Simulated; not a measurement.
# Cr3Fe: magnetic order and moments, part 4 of 4

Aim, for Cr3Fe: make a base run at the listed cell, then find which magnetic order is lowest.

DFT PBE, scalar-relativistic, plane waves, PAW. Earlier steps stand in the parts before.

### Step 7. Magnetic start: small parallel starting moments

Input file input.yaml:

```yaml
crystal:
  lattice:
    - [-1.69306715, 1.69306715, 4.03605746]
    - [1.69306715, -1.69306715, 4.03605746]
    - [1.69306715, 1.69306715, -4.03605746]
  atoms:
    - { symbol: Cr, position: [0.5, 0.5, 0.0] }
    - { symbol: Cr, position: [0.75, 0.25, 0.5] }
    - { symbol: Cr, position: [0.25, 0.75, 0.5] }
    - { symbol: Fe, position: [0.0, 0.0, 0.0], spin: 0.5 }
basis:
  ecutwfc: 420
kpoints:
  mp_grid: { grid: [18, 18, 18] }
hamiltonian:
  xc: pbe
scf:
  occupations: { method: gaussian, width: 0.1 }
  lower_state_search: "off"
output:
  forces: true
  stress: true
  eigenvalues: true
  populations: true
  write_density: true
  write_potential: true
  elf: true
  volumetric_format: npy
magnetization:
  spin_polarized: true
```

On the command line:

```console
dft run input.yaml --threads 1 --pin off --max-ram 2560MiB --backend cpu --events-out ev --progress --plain --runs-dir out
```

Log:

```text
Warning: RAYON_NUM_THREADS=1 ignored (pool sized by the plan → 1); use --threads N
Engine: dft, aarch64-unknown-linux-gnu
Pseudopotentials: kind: paw
Pseudopotential: Cr, paw, valence charge 14, recommended cutoff 420 eV (normal), Cr.paw
Pseudopotential: Fe, paw, valence charge 16, recommended cutoff 420 eV (normal), Fe.paw
Functional definition: PBE
  parameter kappa = 0.804
  parameter beta = 0.06672455060314922
  exchange = pbe_x(kappa = kappa, mu = beta*pi^2/3)
  correlation = pbe_c(beta = beta)
Crystal: 4 atoms, lattice volume = 46.277 Å³
Basis set: ecut = 420 eV, 901 PW (Γ), exchange–correlation on 64×64×64 points (8 copies of the dense FFT grid, shifted against one another)
Bands: 36, of which v1, the nominal top of the filled ones, is band 29 counted from 1 (28 counted from 0)
Symmetry: 16 space group operations
Space group: I4/mmm (ITA 139), of the structure as read, at distance tolerance 3.6e-5 Å
Magnetic group: BNS 139.531 (UNI 1191), of the structure as read, at distance tolerance 3.6e-5 Å
k-points: 480 of 5832
Non-local potential: Cr, projectors of the file, l = 0: 3, l = 1: 2, l = 2: 3, l = 3: 1
Non-local potential: Fe, projectors of the file, l = 0: 3, l = 1: 2, l = 2: 3, l = 3: 1
PAW form: soft (Blöchl's): semilocal exchange-correlation on the pseudo side does not see the compensation charge
PAW one-centre angular grid: Cr, 590 points (default); XC on 64 Gauss nodes
PAW one-centre angular grid: Fe, 590 points (default); XC on 64 Gauss nodes
Initial density: superposition of atomic densities (chi_scale 0.1, normalization cell)
Starting moments: Σ|m| = 0.5 μB on 1 of 4 sites
Initial wavefunctions: pseudopotential atomic-orbital guess
Functional: x = pbe(κ = 0.804, μ = 0.2195149727645171), c = pbe(β = 0.06672455060314922)
SCF iter   1: F=—  HF=-14624.077590 eV  |F-HF|=—  |Δ(HF+E_count)|=         —  Δρ=2.24e-1 (↑1.97e-1 ↓2.24e-1)  dr2=9.89e1  dr2_m=1.62e-1  M=0.184 μB ∫|m|=0.204 μB  β_m=0.30  ethr=3.10e-3  ⟨swp⟩=3.2  Hψ=102994  notcnv=0
preconditioner: auto → Kerker (q_TF=auto, 2.833 Å⁻¹)  [metal: Δε(μ)=0.002 eV  Ē_g=5.053 eV  σ=0.100 eV  W_gap=0.01  n_scr=14 (ndim 8)  ℏωp=27.8 eV  f_vac=0.000  D(μ)=5.45/eV (n_scr^D=76)]
spin=Collinear: Kerker preconditioning applied to the charge; magnetization (m = ρ↑ − ρ↓) channel mixes plain (no charge-response kernel on spin).
SCF iter   2: F=—  HF=-14620.120186 eV  |F-HF|=—  |Δ(HF+E_count)|=    3.96e0  Δρ=2.74e-1 (↑2.74e-1 ↓2.51e-1)  dr2=1.23e2  dr2_m=6.83e-2  M=0.218 μB ∫|m|=0.258 μB  β_m=0.30  ethr=3.10e-3  ⟨swp⟩=4.1  Hψ=86940  notcnv=0  defer=1291
SCF iter   3: F=—  HF=-14614.889990 eV  |F-HF|=—  |Δ(HF+E_count)|=    5.23e0  Δρ=1.07e-1 (↑9.57e-2 ↓1.07e-1)  dr2=2.49e1  dr2_m=2.70e-2  M=0.222 μB ∫|m|=0.251 μB  β_m=0.30  ethr=3.10e-3  ⟨swp⟩=3.2  Hψ=80539  notcnv=0  defer=1319
SCF iter   4: F=—  HF=-14613.217106 eV  |F-HF|=—  |Δ(HF+E_count)|=    1.67e0  Δρ=9.17e-2 (↑8.62e-2 ↓9.17e-2)  dr2=1.55e1  dr2_m=1.48e-2  M=0.431 μB ∫|m|=0.445 μB  β_m=1.00  ethr=3.10e-3  ⟨swp⟩=4.0  Hψ=88778  notcnv=0  defer=1293
SCF iter   5: F=—  HF=-14612.679904 eV  |F-HF|=—  |Δ(HF+E_count)|=   5.37e-1  Δρ=3.43e-2 (↑3.43e-2 ↓3.40e-2)  dr2=1.74e0  dr2_m=2.97e-4  M=0.432 μB ∫|m|=0.461 μB  β_m=1.00  ethr=3.10e-3  ⟨swp⟩=3.0  Hψ=56145  notcnv=0  defer=973
SCF iter   6: F=—  HF=-14613.020085 eV  |F-HF|=—  |Δ(HF+E_count)|=   3.40e-1  Δρ=6.80e-2 (↑5.88e-2 ↓6.80e-2)  dr2=8.73e0  dr2_m=1.22e-2  M=0.387 μB ∫|m|=0.417 μB  β_m=0.30  ethr=3.00e-3  ⟨swp⟩=3.3  Hψ=60909  notcnv=0  defer=916
SCF iter   7: F=—  HF=-14612.708506 eV  |F-HF|=—  |Δ(HF+E_count)|=   3.12e-1  Δρ=4.12e-2 (↑3.51e-2 ↓4.12e-2)  dr2=2.95e0  dr2_m=5.89e-3  M=0.499 μB ∫|m|=0.524 μB  β_m=1.00  ethr=3.00e-3  ⟨swp⟩=2.6  Hψ=53118  notcnv=0  defer=1144
SCF iter   8: F=—  HF=-14612.613823 eV  |F-HF|=—  |Δ(HF+E_count)|=   9.47e-2  Δρ=9.27e-3 (↑7.11e-3 ↓9.27e-3)  dr2=1.17e-1  dr2_m=1.27e-3  M=0.493 μB ∫|m|=0.520 μB  β_m=0.30  ethr=3.00e-3  ⟨swp⟩=2.3  Hψ=45431  notcnv=1  defer=1115
SCF iter   9: F=—  HF=-14612.608278 eV  |F-HF|=—  |Δ(HF+E_count)|=   5.54e-3  Δρ=2.30e-3 (↑1.86e-3 ↓2.30e-3)  dr2=5.32e-3  dr2_m=5.99e-4  M=0.521 μB ∫|m|=0.547 μB  β_m=1.00  ethr=2.01e-4  ⟨swp⟩=2.1  Hψ=43830  notcnv=0  defer=1054
SCF iter  10: F=—  HF=-14612.607824 eV  |F-HF|=—  |Δ(HF+E_count)|=   4.54e-4  Δρ=2.65e-3 (↑2.65e-3 ↓1.56e-3)  dr2=6.50e-3  dr2_m=5.30e-4  M=0.552 μB ∫|m|=0.578 μB  β_m=1.00  ethr=9.17e-6  ⟨swp⟩=2.0  Hψ=45010  notcnv=0  defer=1051
[... 21 lines left out ...]
spin-set hold was let go at iteration 30 (at or past its limit, not by a criterion on the site moments or on the charge that they waited for): the magnetisation degrees of freedom join the quasi-Newton model from the next iteration; the mixer history was flushed
[... 11 lines left out ...]
SCF iter  42: F=—  HF=-14612.656053 eV  |F-HF|=—  |Δ(HF+E_count)|=   4.03e-4  Δρ=7.99e-4 (↑7.99e-4 ↓3.48e-4)  dr2=1.69e-4  dr2_m=1.20e-4  M=2.006 μB ∫|m|=2.127 μB  β_m=0.79  ethr=1.07e-7  ⟨swp⟩=2.3  Hψ=63850  notcnv=0  defer=988
SCF iter  43: F=—  HF=-14612.656142 eV  |F-HF|=—  |Δ(HF+E_count)|=   8.92e-5  Δρ=2.48e-4 (↑2.20e-4 ↓2.48e-4)  dr2=1.88e-5  dr2_m=2.00e-5  M=2.020 μB ∫|m|=2.146 μB  β_m=0.85  ethr=1.07e-7  ⟨swp⟩=2.0  Hψ=52606  notcnv=0  defer=988
SCF iter  44: F=—  HF=-14612.656154 eV  |F-HF|=—  |Δ(HF+E_count)|=   1.18e-5  Δρ=9.92e-5 (↑9.73e-5 ↓9.92e-5)  dr2=1.46e-5  dr2_m=8.53e-7  M=2.028 μB ∫|m|=2.156 μB  β_m=0.92  ethr=3.25e-8  ⟨swp⟩=2.0  Hψ=54463  notcnv=0  defer=983
SCF iter  45: F=—  HF=-14612.656153 eV  |F-HF|=—  |Δ(HF+E_count)|=   2.86e-7  Δρ=5.33e-5 (↑5.33e-5 ↓4.50e-5)  dr2=2.36e-6  dr2_m=5.94e-7  M=2.027 μB ∫|m|=2.156 μB  β_m=0.96  ethr=2.52e-8  ⟨swp⟩=1.8  Hψ=39313  notcnv=0  defer=984
SCF iter  46: F=—  HF=-14612.656154 eV  |F-HF|=—  |Δ(HF+E_count)|=   2.69e-7  Δρ=3.91e-5 (↑2.87e-5 ↓3.91e-5)  dr2=2.05e-6  dr2_m=5.28e-8  M=2.027 μB ∫|m|=2.155 μB  β_m=0.93  ethr=4.07e-9  ⟨swp⟩=1.9  Hψ=39829  notcnv=0  defer=984
SCF iter  47: F=—  HF=-14612.656154 eV  |F-HF|=—  |Δ(HF+E_count)|=   7.79e-8  Δρ=1.09e-5 (↑1.09e-5 ↓7.26e-6)  dr2=1.48e-7  dr2_m=6.91e-9  M=2.026 μB ∫|m|=2.155 μB  β_m=0.77  ethr=3.54e-9  ⟨swp⟩=1.6  Hψ=34867  notcnv=0  defer=984
SCF iter  48: F=—  HF=-14612.656154 eV  |F-HF|=—  |Δ(HF+E_count)|=   1.01e-9  Δρ=8.46e-6 (↑8.46e-6 ↓6.85e-6)  dr2=1.24e-7  dr2_m=3.47e-9  M=2.026 μB ∫|m|=2.155 μB  β_m=0.61  ethr=1.72e-10  ⟨swp⟩=10.3  Hψ=193377  notcnv=0
iter 49 met the thresholds in force, and the SCF goes on: an eigenvalue changes by 0.90 meV, over its tolerance of 0.50 meV (output.eigenvalues, Limitations)
SCF iter  49: F=-14612.656154 eV  HF=-14612.656154 eV  |F-HF|=3.01e-8  |Δ(HF+E_count)|=   4.25e-9  Δρ=4.37e-6 (↑3.72e-6 ↓4.37e-6)  dr2=3.17e-8  dr2_m=1.04e-9  M=2.026 μB ∫|m|=2.155 μB  β_m=0.81  ethr=1.72e-10  ⟨swp⟩=4.8  Hψ=161394  notcnv=0
SCF iter  50: F=-14612.656154 eV  HF=-14612.656154 eV  |F-HF|=1.54e-9  |Δ(HF+E_count)|=   1.22e-9  Δρ=1.05e-6 (↑1.05e-6 ↓9.18e-7)  dr2=1.62e-9  dr2_m=1.09e-10  M=2.027 μB ∫|m|=2.155 μB  ethr=5.46e-11  ⟨swp⟩=4.3  Hψ=157316  notcnv=0
SCF 1 converged in 50 iterations: F = -14612.656154 eV  dr2 = 1.62e-9
SCF converged after 50 iterations
an eigenvalue changed by more than its tolerance at an iteration that met the thresholds in force, so the SCF went on 1 time: the last check found none over its tolerance
Magnetization: 2.0265 μB (30.0133 up, 27.9867 down)
Absolute magnetization: 2.1764 μB (∫|ρ↑−ρ↓|, with the PAW one-centre terms)
Spin contamination: 0.1514 ħ² per cell (⟨S²⟩ above its minimum at these occupations)
Per-site moments (μB) at R_I (Å): [(0.2650345847069714, 0.987672891784575), (0.10073721623760966, 0.987672891784575), (0.10073721623760956, 0.987672891784575), (1.509128347798245, 0.987672891784575)]
Free energy (F): -14612.656154 eV
Harris-Foulkes:  -14612.656154 eV  (|F-HF|=1.54e-9)
Internal energy: -14612.632897 eV  (E = F + TS)
E sigma→0 (E₀):  -14612.644525 eV
Entropy (-TS):   -0.023256 eV (-5.814 meV/atom)
Fermi energy:    19.100951 eV
--- Per-component energies (eV) ---
  E_band       = -649.984219
  E_kinetic    = 1383.127799
  E_local      = -5662.245528  (includes V_loc(G=0)·N_el)
  E_nonlocal   = 451.809252
  E_hartree    = 2440.632756
  E_xc         = -538.890832
  E_vxc        = -689.019275  (∫ρ·V_xc dr)
  E_paw        = -4949.562950  (= ΣΔE_a)
  E_vpaw       = -1014.923676  (= ΣTr[D̂ρ^β])
  E_aug_tail   = 0.001969  (compensation charges beyond the density's cutoff)
  E_ewald      = -7737.505363
  E_smearing   = -0.023256  (= −TS)
  E_closure    = 0.000000  (closes the sum)
  Σ components = -14612.656154   (vs F -14612.656154, Δ=0.00e0)
--- Forces (eV/Å), atoms counted from 1 ---
  atom   1  Cr     0.00000000     0.00000000     0.00000000
  atom   2  Cr     0.00000000     0.00000000     0.00000000
  atom   3  Cr     0.00000000     0.00000000     0.00000000
  atom   4  Fe    -0.00000000     0.00000000     0.00000000
  max |Σ_I F_I| component: 1.73e-18 eV/Å
--- Stress (GPa, compression-positive) ---
        2.294609       0.000000      -0.000000
        0.000000       2.294609      -0.000000
       -0.000000      -0.000000      -3.491552
  P = ⅓ Tr σ = 0.3659 GPa (3.659 kbar)
--- Band table (eV; the first three rows and the last of 960) ---
  k-point 0 ↑: bands = ["-68.8260", "-52.7232", "-52.6047", "-52.4128", "-34.8920", "-34.8920", "-34.8524", "-24.2537", "-24.2429", "-24.2429", "-24.0354", "-24.0354", "-23.8003", "-23.7295", "-23.5317", "-23.5317", "11.0229", "14.4568", "14.8141", "15.2573", "15.3493", "16.5121", "16.5121", "16.9969", "17.3218", "17.3218", "18.0406", "18.5718", "18.5718", "19.3896", "19.8742", "19.8743", "19.8962", "21.0837", "21.0837", "21.2552"]
  k-point 1 ↑: bands = ["-68.8259", "-52.7208", "-52.6034", "-52.4164", "-34.8923", "-34.8917", "-34.8524", "-24.2714", "-24.2243", "-24.2202", "-24.0400", "-24.0374", "-23.7988", "-23.7309", "-23.5572", "-23.5297", "11.1173", "14.5248", "14.8704", "15.3238", "15.3974", "16.4490", "16.5521", "17.0422", "17.1872", "17.3785", "18.0906", "18.4980", "18.5750", "19.4283", "19.4942", "19.8307", "19.8946", "21.0715", "21.1450", "21.2601"]
  k-point 2 ↑: bands = ["-68.8258", "-52.7139", "-52.5994", "-52.4269", "-34.8932", "-34.8911", "-34.8521", "-24.2950", "-24.1979", "-24.1546", "-24.0529", "-24.0428", "-23.7947", "-23.7356", "-23.6303", "-23.5240", "11.3954", "14.7144", "15.0371", "15.5212", "15.5424", "16.2710", "16.6593", "16.8492", "17.1892", "17.5439", "18.1812", "18.2924", "18.5944", "18.8752", "19.4959", "19.7085", "19.9126", "20.8823", "21.0254", "21.0850"]
  k-point 479 ↓: bands = ["-67.0764", "-52.5379", "-52.3705", "-52.2933", "-33.2083", "-33.2083", "-33.0954", "-24.1441", "-24.1441", "-23.9115", "-23.7599", "-23.7599", "-23.7140", "-23.5854", "-23.4051", "-23.4051", "13.2935", "13.5565", "14.6945", "14.8846", "15.7527", "15.7527", "16.3829", "16.4646", "17.9222", "17.9454", "19.9954", "19.9954", "20.3040", "20.3040", "20.8912", "20.9236", "21.0303", "21.0303", "21.2683", "21.4880"]
--- Löwdin populations: 4 sites ---
  site symbol       q [e]    m [muB]
     0     Cr     13.9254     0.2887
     1     Cr     13.9506     0.1063
     2     Cr     13.9506     0.1063
     3     Fe     15.6840     1.5401
  spilling = 0.008438 (of n_electrons = 58.000000)
```

Wall time 8.9 min (1 thread of Arm Neoverse V1, shared host); peak memory 1.2 GiB.

By site:

| atom | moment in the atom's sphere (μB) | Löwdin electrons |
| --- | --- | --- |
| Cr1 | 0.27 | 13.93 |
| Cr2 | 0.10 | 13.95 |
| Cr3 | 0.10 | 13.95 |
| Fe4 | 1.51 | 15.68 |

The Löwdin counts miss 0.49 of the 58 electrons, which the atomic orbitals do not span, so they are no charges.

Axes a, b and c in the maps are those of this run's conventional cell (a, b, c = 3.386, 3.386, 8.072 Å).

Density in a lattice plane of the grid's cell (edges 3.39 and 8.07 Å, at 0.000 of the third edge), which holds Cr and Fe.

Values in e/Å³, 12 rows by 6 columns:
```
 3.06  0.74  0.29  0.25  0.29  0.74
 0.26  0.28  0.65  2.38  0.65  0.28
 0.24  0.30  4.25 21.61  4.25  0.30
 0.27  0.29  0.65  2.38  0.65  0.29
 2.71  0.75  0.28  0.25  0.28  0.75
22.69  4.38  0.28  0.23  0.28  4.38
 2.71  0.75  0.28  0.25  0.28  0.75
 0.27  0.29  0.65  2.38  0.65  0.29
 0.24  0.30  4.25 21.61  4.25  0.30
 0.26  0.28  0.65  2.38  0.65  0.28
 3.06  0.74  0.29  0.25  0.29  0.74
35.56  5.02  0.32  0.23  0.32  5.02
```
Columns run along the first of these edges and rows up along the second, over one cell in 6 and 12 even steps from the bottom left corner. Atoms in the plane (fractional): Cr at (0.00, 0.50), Cr at (0.50, 0.75), Cr at (0.50, 0.25), Fe at (0.00, 0.00).

ELF in the same plane.

Ten even steps from ' ' (0.11) to '@' (0.95):
```
**==....------....==
..  ..::::..::::..  
::::::  ......  ::::
==--  ..**%%**..  --
==::  --%%@@%%--  ::
==--  ..**%%**..  --
..::::  ......  ::::
..    ::::..::::    
%%##::  ------  ::##
@@@@--  ::--::  --@@
%%##::  ------  ::##
..    ::::..::::    
..::::  ......  ::::
==--  ..**%%**..  --
==::  --%%@@%%--  ::
==--  ..**%%**..  --
::::::  ......  ::::
..  ..::::..::::..  
**==....------....==
@@##::  ::--::  ::##
```
Columns run along the first of these edges and rows up along the second, over one cell in 10 and 20 even steps from the bottom left corner. Atoms in the plane (fractional): Cr at (0.00, 0.50), Cr at (0.50, 0.75), Cr at (0.50, 0.25), Fe at (0.00, 0.00).

Both are smooth fields of the valence electrons: close to the nuclei they are not physical.

Spin density (up less down) in a lattice plane of the grid's cell (edges 3.39 and 8.07 Å, at 0.000 of the third edge), which holds Cr and Fe.

Ten even steps from ' ' (-0.04 e/Å³) to '@' (3.97 e/Å³):
```
--..              ..
                    
                    
                    
                    
                    
                    
                    
                    
..                  
                    
                    
                    
                    
                    
                    
                    
                    
--..              ..
@@==..          ..==
```
Columns run along the first of these edges and rows up along the second, over one cell in 10 and 20 even steps from the bottom left corner. Atoms in the plane (fractional): Cr at (0.00, 0.50), Cr at (0.50, 0.75), Cr at (0.50, 0.25), Fe at (0.00, 0.00).

Maxima of ELF outside the ion cores: 0.51 between the atoms, 1.7 Å from Cr.

Read-out: -3653.1611 eV/atom at zero smearing, pressure 0.37 GPa and no gap on the mesh. Site moments in spheres: Cr +0.27, Cr +0.10 (×2), Fe +1.51 μB; cell moment 2.03 μB.

### Step 8. Which state is lowest

All runs keep the base geometry. Energies are extrapolated to zero smearing. The moments by site are integrated in spheres around the atoms, sized by the neighbour distance.

```csv
start,ends,energy above the lowest (meV/atom),site moments (μB),gap on the mesh (eV),pressure (GPa),CPU time
ferromagnetic,ferromagnetic,0.00,"Cr +0.27, Cr +0.10 (×2), Fe +1.51",metal,0.4,4.5 min
large parallel starting moments,ferromagnetic,0.00,"Cr +0.27, Cr +0.10 (×2), Fe +1.51",metal,0.4,4.7 min
small parallel starting moments,ferromagnetic,0.00,"Cr +0.27, Cr +0.10 (×2), Fe +1.51",metal,0.4,8.9 min
no spin,non-magnetic (imposed),14.8,none,metal,-2.6,48 s
```

### Step 9. Results

The summary covers parts 1 to 4.

| quantity | value |
| --- | --- |
| base run | pressure 0.4 GPa, largest force 0.00 eV/Å, no gap on the mesh |
| lowest state | ferromagnetic; moments Cr +0.27, Cr +0.10 (×2), Fe +1.51 μB; metal |

The lowest state is ferromagnetic, with site moments Cr +0.27, Cr +0.10 (×2), Fe +1.51 μB; the best non-magnetic state lies 14.8 meV/atom higher. The smearing term, up to 9.27 meV/atom, is not small against this difference, so the figure hangs on smearing and mesh. Only these starts were tried, so a lower state is not ruled out. 
